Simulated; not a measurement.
# CH2BClOS: a spread of methods and bases

How do the results and run time of CH2BClOS respond when the settings are drawn wide?

Computed with an electronic-structure code, Gaussian basis. Level: the settings change from run to run.

## 1. The geometry

The geometry comes from an earlier relaxation with PBE0-D4 in a triple-zeta def2 set; it is a stationary point, not always the lowest conformer.

SMILES `OB(Cl)C=S`, 7 atoms, charge 0, spin multiplicity 1.

Atoms are counted from 1 here; the program's logs count them from 0.

Bond lengths: O1–B2 1.336 Å, O1–H6 0.973 Å, B2–Cl3 1.753 Å, B2–C4 1.581 Å, C4–S5 1.613 Å, C4–H7 1.091 Å. Angles: B2–O1–H6 109.2°, O1–B2–Cl3 119.9°, O1–B2–C4 120.6°, Cl3–B2–C4 119.6°, B2–C4–S5 120.3°, B2–C4–H7 120.1°, S5–C4–H7 119.6°.

As a file:

```
O    -0.19646    0.01602    1.56343
B     0.13294   -0.56454    0.40651
Cl    0.66517   -2.23474    0.38819
C     0.04751    0.24153   -0.95068
S    -0.43950    1.77917   -0.95604
H    -0.46679    0.93509    1.39398
H     0.31843   -0.24063   -1.89119
```

## 2. BLYP/x2c-TZVPPall

Options: charge -1, multiplicity 2, atoms shaken by 0.03 Å, high accuracy, the search for lower states set to light.

Contents of in.yaml:

```yaml
crystal:
  periodic: [false, false, false]
  atoms:
    - {symbol: O, position_ang: [-0.205065, 0.019094, 1.578754]}
    - {symbol: B, position_ang: [0.121752, -0.537904, 0.367812]}
    - {symbol: Cl, position_ang: [0.606468, -2.200287, 0.379868]}
    - {symbol: C, position_ang: [0.069892, 0.259713, -0.995203]}
    - {symbol: S, position_ang: [-0.439972, 1.826211, -0.965526]}
    - {symbol: H, position_ang: [-0.456515, 0.952192, 1.425519]}
    - {symbol: H, position_ang: [0.277954, -0.217060, -1.922575]}
basis:
  gaussian: {orbitals: x2c-TZVPPall}
total_charge: -1
magnetization: {spin_polarized: true, initial_magnetization: 1}
hamiltonian: {xc: {name: BLYP}}
accuracy: high
scf: {lower_state_search: light}
output: {forces: true}
```

Launch:

```
$ dft run in.yaml --threads 2 --pin off --events-out ev --progress --plain --max-ram 4352MiB
```

Output (excerpt; [...] marks lines left out):

```text
Functional definition: BLYP
  name "BLYP"
  cite "Becke, Phys. Rev. A 38, 3098 (1988) doi:10.1103/PhysRevA.38.3098"
  cite "Lee, Yang & Parr, Phys. Rev. B 37, 785 (1988) doi:10.1103/PhysRevB.37.785"
[...]
3419 factors; integrals over basis functions are off by at most 1.3e-8 eV
[...]
mean field -27226.11977705 eV, -1000.5414472796 hartree, gradient 3.0e-8 eV, S^2 0.752034; 1 other end points of the search recorded, 0 dependent functions left out
[...]
reference -27226.11982809 eV, -1000.5414491555 hartree; 28, 27 occupied and 177, 178 virtual orbitals, 3419 factors
Total energy: -27226.11982809 eV, -1000.5414491555 hartree
Relativity: scalar
Atom 0 at    -0.205065     0.019094     1.578754 Å, force    -0.047210    -0.104209     0.772799 eV/Å
Atom 1 at     0.121752    -0.537904     0.367812 Å, force    -0.366225     2.368334    -2.167859 eV/Å
Atom 2 at     0.606468    -2.200287     0.379868 Å, force     0.625912    -2.229424     0.185486 eV/Å
Atom 3 at     0.069892     0.259713    -0.995203 Å, force     0.258266    -2.227441     2.633063 eV/Å
Atom 4 at    -0.439972     1.826211    -0.965526 Å, force    -0.726433     2.451874    -0.095667 eV/Å
Atom 5 at    -0.456515     0.952192     1.425519 Å, force    -0.048767     0.278217    -0.368850 eV/Å
Atom 6 at     0.277954    -0.217060    -1.922575 Å, force     0.304457    -0.537351    -0.958971 eV/Å
Dipole moment:     0.118758    -0.515108     0.228214 e Å
```

Wall time 25 s (2 threads of Arm Neoverse V1, shared host); peak memory 1 GiB.

Largest force 3.458 eV/Å, ⟨S²⟩ 0.752.

## 3. CAM-B3LYP/def2-mTZVP

Set apart from the defaults: coordinates scaled by 1.25, finite nuclei, the search for lower states set to full.

Contents of in.yaml:

```yaml
crystal:
  periodic: [false, false, false]
  atoms:
    - {symbol: O, position_ang: [-0.245576, 0.020021, 1.954290]}
    - {symbol: B, position_ang: [0.166174, -0.705680, 0.508132]}
    - {symbol: Cl, position_ang: [0.831463, -2.793421, 0.485236]}
    - {symbol: C, position_ang: [0.059391, 0.301918, -1.188349]}
    - {symbol: S, position_ang: [-0.549374, 2.223959, -1.195047]}
    - {symbol: H, position_ang: [-0.583492, 1.168867, 1.742480]}
    - {symbol: H, position_ang: [0.398042, -0.300790, -2.363992]}
basis:
  gaussian: {orbitals: def2-mTZVP, nuclear_model: gaussian}
hamiltonian: {xc: {name: CAM-B3LYP}}
scf: {lower_state_search: full}
```

Same command.

Output (excerpt; [...] marks lines left out):

```text
Functional definition: CAM-B3LYP
  name "CAM-B3LYP"
  cite "Yanai, Tew & Handy, Chem. Phys. Lett. 393, 51 (2004) doi:10.1016/j.cplett.2004.06.011"
  cite "Iikura, Tsuneda, Yanai & Hirao, J. Chem. Phys. 115, 3540 (2001) doi:10.1063/1.1383587"
  cite "Becke, Phys. Rev. A 38, 3098 (1988) doi:10.1103/PhysRevA.38.3098"
  cite "Lee, Yang & Parr, Phys. Rev. B 37, 785 (1988) doi:10.1103/PhysRevB.37.785"
  cite "Vosko, Wilk & Nusair, Can. J. Phys. 58, 1200 (1980) doi:10.1139/p80-159"
[...]
  # Exact exchange under (alpha + beta erf(omega r))/r, Becke's under what is left of 1/r.
[...]
1056 factors; their error is unknown
297 factors; integrals over basis functions are off by at most 2.2e-5 eV
[...]
mean field -27145.62230783 eV, -997.5832198491 hartree, gradient 3.9e-5 eV, S^2 0.000000; 0 other end points of the search recorded, 0 dependent functions left out
reference -27145.62244074 eV, -997.5832247334 hartree; 27, 27 occupied and 85, 85 virtual orbitals, 1056 factors
Total energy: -27145.62244074 eV, -997.5832247334 hartree
```

Wall time 2.3 s (2 threads of Arm Neoverse V1, shared host); peak memory 0.25 GiB.

## 4. rPW86-PBE/aug-cc-pVDZ

This run has unrestricted orbitals, D4 dispersion.

Contents of in.yaml:

```yaml
crystal:
  periodic: [false, false, false]
  atoms:
    - {symbol: O, position_ang: [-0.196461, 0.016017, 1.563432]}
    - {symbol: B, position_ang: [0.132939, -0.564544, 0.406506]}
    - {symbol: Cl, position_ang: [0.665170, -2.234737, 0.388189]}
    - {symbol: C, position_ang: [0.047513, 0.241535, -0.950679]}
    - {symbol: S, position_ang: [-0.439500, 1.779168, -0.956038]}
    - {symbol: H, position_ang: [-0.466794, 0.935094, 1.393984]}
    - {symbol: H, position_ang: [0.318433, -0.240632, -1.891193]}
basis:
  gaussian: {orbitals: aug-cc-pVDZ}
magnetization: {spin_polarized: true, initial_magnetization: 0}
hamiltonian: {xc: {name: rPW86-PBE}, dispersion: d4}
output: {forces: true}
```

Same command.

Output (excerpt; [...] marks lines left out):

```text
Functional definition: rPW86-PBE
  name "rPW86-PBE"
  cite "Murray, Lee & Langreth, J. Chem. Theory Comput. 5, 2754 (2009) doi:10.1021/ct900365q"
  cite "Perdew, Burke & Ernzerhof, Phys. Rev. Lett. 77, 3865 (1996) doi:10.1103/PhysRevLett.77.3865"
  parent pbe
[...]
1379 factors; their error is unknown
[...]
mean field -27181.38974539 eV, -998.8976489355 hartree, gradient 5.1e-5 eV, S^2 0.000000; 1 other end points of the search recorded, 0 dependent functions left out
[...]
reference -27181.38989797 eV, -998.8976545425 hartree; 27, 27 occupied and 114, 114 virtual orbitals, 1379 factors
Total energy: -27181.59902693 eV, -998.9053398902 hartree
Atom 0 at    -0.196461     0.016017     1.563432 Å, force    -0.046473    -0.227816     0.946154 eV/Å
Atom 1 at     0.132939    -0.564544     0.406506 Å, force     0.060136     0.074692    -0.668485 eV/Å
Atom 2 at     0.665170    -2.234737     0.388189 Å, force     0.195554    -0.619226     0.007319 eV/Å
Atom 3 at     0.047513     0.241535    -0.950679 Å, force     0.332312    -1.139461     0.232220 eV/Å
Atom 4 at    -0.439500     1.779168    -0.956038 Å, force    -0.463782     1.490597    -0.071964 eV/Å
Atom 5 at    -0.466794     0.935094     1.393984 Å, force    -0.184756     0.614813    -0.081825 eV/Å
Atom 6 at     0.318433    -0.240632    -1.891193 Å, force     0.107009    -0.193599    -0.363418 eV/Å
Dipole moment:    -0.023880     0.141826    -0.168508 e Å
```

It took 17 s on 2 threads of Arm Neoverse V1, shared host; peak memory 0.33 GiB.

Largest force 1.563 eV/Å, dipole 1.06 D, ⟨S²⟩ 0.000.

## 5. CAM-B3LYP/def2-mTZVP

Set apart from the defaults: the search for lower states set to off.

in.yaml, as its differences from that of step 4:

```diff
@@ -11,5 +11,4 @@
 basis:
-  gaussian: {orbitals: aug-cc-pVDZ}
-magnetization: {spin_polarized: true, initial_magnetization: 0}
-hamiltonian: {xc: {name: rPW86-PBE}, dispersion: d4}
-output: {forces: true}
+  gaussian: {orbitals: def2-mTZVP}
+hamiltonian: {xc: {name: CAM-B3LYP}}
+scf: {lower_state_search: off}
```

Same command.

Output (excerpt; [...] marks lines left out):

```text
Functional definition: CAM-B3LYP
  name "CAM-B3LYP"
  cite "Yanai, Tew & Handy, Chem. Phys. Lett. 393, 51 (2004) doi:10.1016/j.cplett.2004.06.011"
  cite "Iikura, Tsuneda, Yanai & Hirao, J. Chem. Phys. 115, 3540 (2001) doi:10.1063/1.1383587"
  cite "Becke, Phys. Rev. A 38, 3098 (1988) doi:10.1103/PhysRevA.38.3098"
  cite "Lee, Yang & Parr, Phys. Rev. B 37, 785 (1988) doi:10.1103/PhysRevB.37.785"
  cite "Vosko, Wilk & Nusair, Can. J. Phys. 58, 1200 (1980) doi:10.1139/p80-159"
[...]
  # Exact exchange under (alpha + beta erf(omega r))/r, Becke's under what is left of 1/r.
[...]
1056 factors; their error is unknown
296 factors; integrals over basis functions are off by at most 1.5e-5 eV
[...]
mean field -27153.47824529 eV, -997.8719202258 hartree, gradient 3.5e-6 eV, S^2 0.000000; 0 other end points of the search recorded, 0 dependent functions left out
reference -27153.47836512 eV, -997.8719246296 hartree; 27, 27 occupied and 85, 85 virtual orbitals, 1056 factors
Total energy: -27153.47836512 eV, -997.8719246296 hartree
Checks for a lower state left out: stability, starts, cluster_reference, orbital_swaps, neighbouring_geometries, increment
```

It took 1.5 s on 2 threads of Arm Neoverse V1, shared host.

## 6. wB97/cc-pVTZ-DK

in.yaml, as its differences from that of step 5:

```diff
@@ -11,4 +11,4 @@
 basis:
-  gaussian: {orbitals: def2-mTZVP}
-hamiltonian: {xc: {name: CAM-B3LYP}}
-scf: {lower_state_search: off}
+  gaussian: {orbitals: cc-pVTZ-DK}
+hamiltonian: {xc: {name: wB97}}
+output: {forces: true}
```

Launched as before.

Output (excerpt; [...] marks lines left out):

```text
Functional definition: wB97
  name "wB97"
  cite "Chai & Head-Gordon, J. Chem. Phys. 128, 084106 (2008) doi:10.1063/1.2834918"
  cite "Becke, J. Chem. Phys. 107, 8554 (1997) doi:10.1063/1.475007"
[...]
  # The coefficients of nought are those of the uniform gas.
[...]
      + integral(e_c_pw_opposite_spin*poly(b97_u_opposite, 1, cos1, cos2, cos3, cos4))
1213 factors; their error is unknown
318 factors; integrals over basis functions are off by at most 3.2e-5 eV
[...]
mean field -27224.86320515 eV, -1000.4952691141 hartree, gradient 8.4e-5 eV, S^2 0.000000; 0 other end points of the search recorded, 0 dependent functions left out
[...]
reference -27224.86319615 eV, -1000.4952687835 hartree; 27, 27 occupied and 159, 159 virtual orbitals, 1213 factors
Total energy: -27224.86319615 eV, -1000.4952687835 hartree
Relativity: scalar
Atom 0 at    -0.196461     0.016017     1.563432 Å, force    -0.115147     0.273742     0.225405 eV/Å
Atom 1 at     0.132939    -0.564544     0.406506 Å, force     0.072749    -0.203591    -0.065346 eV/Å
Atom 2 at     0.665170    -2.234737     0.388189 Å, force     0.032975    -0.106347     0.006108 eV/Å
Atom 3 at     0.047513     0.241535    -0.950679 Å, force    -0.077169     0.341581    -0.248097 eV/Å
Atom 4 at    -0.439500     1.779168    -0.956038 Å, force     0.077645    -0.227559    -0.043904 eV/Å
Atom 5 at    -0.466794     0.935094     1.393984 Å, force     0.022166    -0.110711     0.103517 eV/Å
Atom 6 at     0.318433    -0.240632    -1.891193 Å, force    -0.013219     0.032884     0.022318 eV/Å
Dipole moment:    -0.030843     0.168231    -0.179808 e Å
```

It took 9 s on 2 threads of Arm Neoverse V1, shared host; peak memory 0.34 GiB.

Largest force 0.429 eV/Å, dipole 1.19 D.

## 7. r2SCANh/def2-SVPD

Set apart from the defaults: D4 dispersion.

in.yaml, as its differences from that of step 6:

```diff
@@ -11,4 +11,4 @@
 basis:
-  gaussian: {orbitals: cc-pVTZ-DK}
-hamiltonian: {xc: {name: wB97}}
+  gaussian: {orbitals: def2-SVPD}
+hamiltonian: {xc: {name: r2SCANh}, dispersion: d4}
 output: {forces: true}
```

The command is unchanged.

Output (excerpt; [...] marks lines left out):

```text
Functional definition: r2SCANh
  name "r2SCANh"
  cite "Bursch, Neugebauer, Ehlert & Grimme, J. Chem. Phys. 156, 134105 (2022) doi:10.1063/5.0086040"
  cite "Furness, Kaplan, Ning, Perdew & Sun, J. Phys. Chem. Lett. 11, 8208 (2020) doi:10.1021/acs.jpclett.0c02405"
  cite "Furness, Kaplan, Ning, Perdew & Sun, J. Phys. Chem. Lett. 11, 9248 (2020) doi:10.1021/acs.jpclett.0c03077"
  parent r2scan
[...]
1187 factors; their error is unknown
[...]
mean field -27139.45916498 eV, -997.3567285267 hartree, gradient 5.5e-5 eV, S^2 0.000000; 0 other end points of the search recorded, 0 dependent functions left out
[...]
reference -27139.45918356 eV, -997.3567292097 hartree; 27, 27 occupied and 106, 106 virtual orbitals, 1187 factors
Total energy: -27139.50577787 eV, -997.3584415190 hartree
Atom 0 at    -0.196461     0.016017     1.563432 Å, force     0.003930    -0.000542    -0.029992 eV/Å
Atom 1 at     0.132939    -0.564544     0.406506 Å, force    -0.059870     0.153043     0.089711 eV/Å
Atom 2 at     0.665170    -2.234737     0.388189 Å, force     0.087185    -0.271520    -0.008246 eV/Å
Atom 3 at     0.047513     0.241535    -0.950679 Å, force     0.100042    -0.366441     0.129344 eV/Å
Atom 4 at    -0.439500     1.779168    -0.956038 Å, force    -0.174348     0.553609    -0.010200 eV/Å
Atom 5 at    -0.466794     0.935094     1.393984 Å, force    -0.024358     0.055305     0.054584 eV/Å
Atom 6 at     0.318433    -0.240632    -1.891193 Å, force     0.067419    -0.123453    -0.225201 eV/Å
Dipole moment:    -0.024791     0.151464    -0.185635 e Å
```

Run time: 6 s. Hardware: 2 threads of Arm Neoverse V1, shared host; peak memory 0.35 GiB.

Largest force 0.581 eV/Å, dipole 1.16 D.

## 8. wPBEh/cc-pVTZ

Set apart from the defaults: atoms shaken by 0.15 Å, a grid of angular degree 11, the search for lower states set to light.

Contents of in.yaml:

```yaml
crystal:
  periodic: [false, false, false]
  atoms:
    - {symbol: O, position_ang: [-0.173754, 0.016273, 1.469910]}
    - {symbol: B, position_ang: [0.163057, -0.580474, 0.234390]}
    - {symbol: Cl, position_ang: [0.526365, -2.280346, 0.542517]}
    - {symbol: C, position_ang: [-0.060963, 0.267200, -0.955743]}
    - {symbol: S, position_ang: [-0.719080, 1.570448, -1.043183]}
    - {symbol: H, position_ang: [-0.597093, 1.068194, 1.504263]}
    - {symbol: H, position_ang: [0.115978, -0.429156, -1.886018]}
basis:
  gaussian: {orbitals: cc-pVTZ, final_grid: {core_spheres: 5, valence_spheres: 4, degree: 11}}
hamiltonian: {xc: {name: wPBEh}}
scf: {lower_state_search: light}
```

Launched as before.

Output (excerpt; [...] marks lines left out):

```text
Functional definition: wPBEh
  name "wPBEh"
  cite "Heyd, Scuseria & Ernzerhof, J. Chem. Phys. 118, 8207 (2003) doi:10.1063/1.1564060"
  cite "Krukau, Vydrov, Izmaylov & Scuseria, J. Chem. Phys. 125, 224106 (2006) doi:10.1063/1.2404663"
  cite "Heyd & Scuseria, J. Chem. Phys. 120, 7274 (2004) doi:10.1063/1.1668634"
  cite "Ernzerhof & Perdew, J. Chem. Phys. 109, 3313 (1998) doi:10.1063/1.476928"
  cite "Perdew, Burke & Ernzerhof, Phys. Rev. Lett. 77, 3865 (1996) doi:10.1103/PhysRevLett.77.3865"
  parent pbe
[...]
1255 factors; their error is unknown
84 factors; integrals over basis functions are off by at most 3.9e-7 eV
[...]
mean field -27142.40483826 eV, -997.4649800232 hartree, gradient 1.9e-5 eV, S^2 0.000000; 0 other end points of the search recorded, 0 dependent functions left out
reference -27142.40486655 eV, -997.4649810629 hartree; 27, 27 occupied and 159, 159 virtual orbitals, 1255 factors
Total energy: -27142.40486655 eV, -997.4649810629 hartree
```

Wall time 2.5 s (2 threads of Arm Neoverse V1, shared host); peak memory 0.34 GiB.

## 9. LC-wPBE/def2-SVP

Options: a point charge of -1.00 e beside it.

Contents of in.yaml:

```yaml
crystal:
  periodic: [false, false, false]
  atoms:
    - {symbol: O, position_ang: [-0.196461, 0.016017, 1.563432]}
    - {symbol: B, position_ang: [0.132939, -0.564544, 0.406506]}
    - {symbol: Cl, position_ang: [0.665170, -2.234737, 0.388189]}
    - {symbol: C, position_ang: [0.047513, 0.241535, -0.950679]}
    - {symbol: S, position_ang: [-0.439500, 1.779168, -0.956038]}
    - {symbol: H, position_ang: [-0.466794, 0.935094, 1.393984]}
    - {symbol: H, position_ang: [0.318433, -0.240632, -1.891193]}
basis:
  gaussian: {orbitals: def2-SVP, point_charges: [{charge: -1.00, position_ang: [3.521, 0.467, 0.829]}]}
hamiltonian: {xc: {name: LC-wPBE}}
output: {forces: true}
```

The command is unchanged.

Output (excerpt; [...] marks lines left out):

```text
Functional definition: LC-wPBE
  name "LC-wPBE"
  cite "Vydrov & Scuseria, J. Chem. Phys. 125, 234109 (2006) doi:10.1063/1.2409292"
  cite "Heyd & Scuseria, J. Chem. Phys. 120, 7274 (2004) doi:10.1063/1.1668634"
  cite "Ernzerhof & Perdew, J. Chem. Phys. 109, 3313 (1998) doi:10.1063/1.476928"
  cite "Perdew, Burke & Ernzerhof, Phys. Rev. Lett. 77, 3865 (1996) doi:10.1103/PhysRevLett.77.3865"
  parent pbe
[...]
971 factors; their error is unknown
279 factors; integrals over basis functions are off by at most 1.5e-5 eV
[...]
mean field -27133.74078284 eV, -997.1465818593 hartree, gradient 7.1e-5 eV, S^2 0.000000; 0 other end points of the search recorded, 0 dependent functions left out
[...]
reference -27133.74078284 eV, -997.1465818594 hartree; 27, 27 occupied and 61, 61 virtual orbitals, 971 factors
Total energy: -27133.74078284 eV, -997.1465818594 hartree
Atom 0 at    -0.196461     0.016017     1.563432 Å, force    -0.368879    -0.139552    -0.145299 eV/Å
Atom 1 at     0.132939    -0.564544     0.406506 Å, force     0.643192     0.047913     0.506155 eV/Å
Atom 2 at     0.665170    -2.234737     0.388189 Å, force    -0.172249    -0.093891    -0.033490 eV/Å
Atom 3 at     0.047513     0.241535    -0.950679 Å, force    -0.264509     0.518782     0.025433 eV/Å
Atom 4 at    -0.439500     1.779168    -0.956038 Å, force     0.025409    -0.256073    -0.005642 eV/Å
Atom 5 at    -0.466794     0.935094     1.393984 Å, force     0.213642     0.033205    -0.023716 eV/Å
Atom 6 at     0.318433    -0.240632    -1.891193 Å, force     0.160450    -0.107205    -0.216523 eV/Å
Dipole moment:     0.181799     0.185748    -0.106642 e Å
```

Run time: 1.9 s. Hardware: 2 threads of Arm Neoverse V1, shared host.

Largest force 0.820 eV/Å, dipole 1.35 D.

## 10. PBE0-DH/def2-TZVPD

Set apart from the defaults: unrestricted orbitals, the search for lower states set to light.

in.yaml, as its differences from that of step 9:

```diff
@@ -11,4 +11,5 @@
 basis:
-  gaussian: {orbitals: def2-SVP, point_charges: [{charge: -1.00, position_ang: [3.521, 0.467, 0.829]}]}
-hamiltonian: {xc: {name: LC-wPBE}}
-output: {forces: true}
+  gaussian: {orbitals: def2-TZVPD}
+magnetization: {spin_polarized: true, initial_magnetization: 0}
+hamiltonian: {xc: {name: PBE0-DH}}
+scf: {lower_state_search: light}
```

Same command.

Output (excerpt; [...] marks lines left out):

```text
Functional definition: PBE0-DH
  name "PBE0-DH"
  cite "Brémond & Adamo, J. Chem. Phys. 135, 024106 (2011) doi:10.1063/1.3604569"
  cite "Perdew, Burke & Ernzerhof, Phys. Rev. Lett. 77, 3865 (1996) doi:10.1103/PhysRevLett.77.3865"
[...]
1417 factors; integrals over basis functions are off by at most 8.4e-4 eV
[...]
mean field -27138.37846466 eV, -997.3170135227 hartree, gradient 6.3e-6 eV, S^2 0.000000; 4 other end points of the search recorded, 0 dependent functions left out
13 core orbitals not correlated: weight in the atoms' cores, before any rotation towards them, 1.000 or more for the frozen orbitals, at most 0.000 for the correlated occupied ones
reference -27138.37850295 eV, -997.3170149296 hartree; 14, 14 occupied and 197, 197 virtual orbitals, 1417 factors
second order -28.40953597 eV of doubles, -0.00000000 eV of singles
Total energy: -27141.92969494 eV, -997.4475188284 hartree
```

Run time: 27 s. Hardware: 2 threads of Arm Neoverse V1, shared host; peak memory 0.83 GiB.

⟨S²⟩ 0.000.

## 11. All runs side by side

| level | charge | multiplicity | geometry | functions | energy (eV) | time |
| --- | --- | --- | --- | --- | --- | --- |
| BLYP/x2c-TZVPPall | -1 | 2 | shaken | 205 | -27226.120 | 25 s |
| CAM-B3LYP/def2-mTZVP | 0 | 1 | scaled | 112 | -27145.622 | 2.3 s |
| rPW86-PBE/aug-cc-pVDZ | 0 | 1 | relaxed | 141 | -27181.599 | 17 s |
| CAM-B3LYP/def2-mTZVP | 0 | 1 | relaxed | 112 | -27153.478 | 1.5 s |
| wB97/cc-pVTZ-DK | 0 | 1 | relaxed | 186 | -27224.863 | 9 s |
| r2SCANh/def2-SVPD | 0 | 1 | relaxed | 133 | -27139.506 | 6 s |
| wPBEh/cc-pVTZ | 0 | 1 | shaken | 186 | -27142.405 | 2.5 s |
| LC-wPBE/def2-SVP | 0 | 1 | relaxed, point charge | 88 | -27133.741 | 1.9 s |
| PBE0-DH/def2-TZVPD | 0 | 1 | relaxed | 224 | -27141.930 | 27 s |

## 12. Summary of results

| quantity | value |
| --- | --- |
| runs | 9 |
| quickest | CAM-B3LYP/def2-mTZVP, 1.5 s |
| slowest | PBE0-DH/def2-TZVPD, 27 s |
| spread of total energies, same state and geometry | 85.4 eV |
| dipole, same state and geometry | 1.06 to 1.19 D |

PBE0-DH/def2-TZVPD took 18 times as long as CAM-B3LYP/def2-mTZVP. The jobs differ in tasks and options as well as level. The totals spread over 85 eV; they can't be compared across methods or bases. Some of these runs are scalar-relativistic and others not, which shifts the totals of all-electron atoms past neon by eV; core potentials, where a basis has them, take the core out of the total altogether. At the PBE0-D4/def2-TZVP geometry and in the same state, runs without warnings or point charges leave forces up to 1.56 eV/Å (rPW86-PBE/aug-cc-pVDZ). At that geometry and state the dipole changes by 12 % between the lowest and highest value.
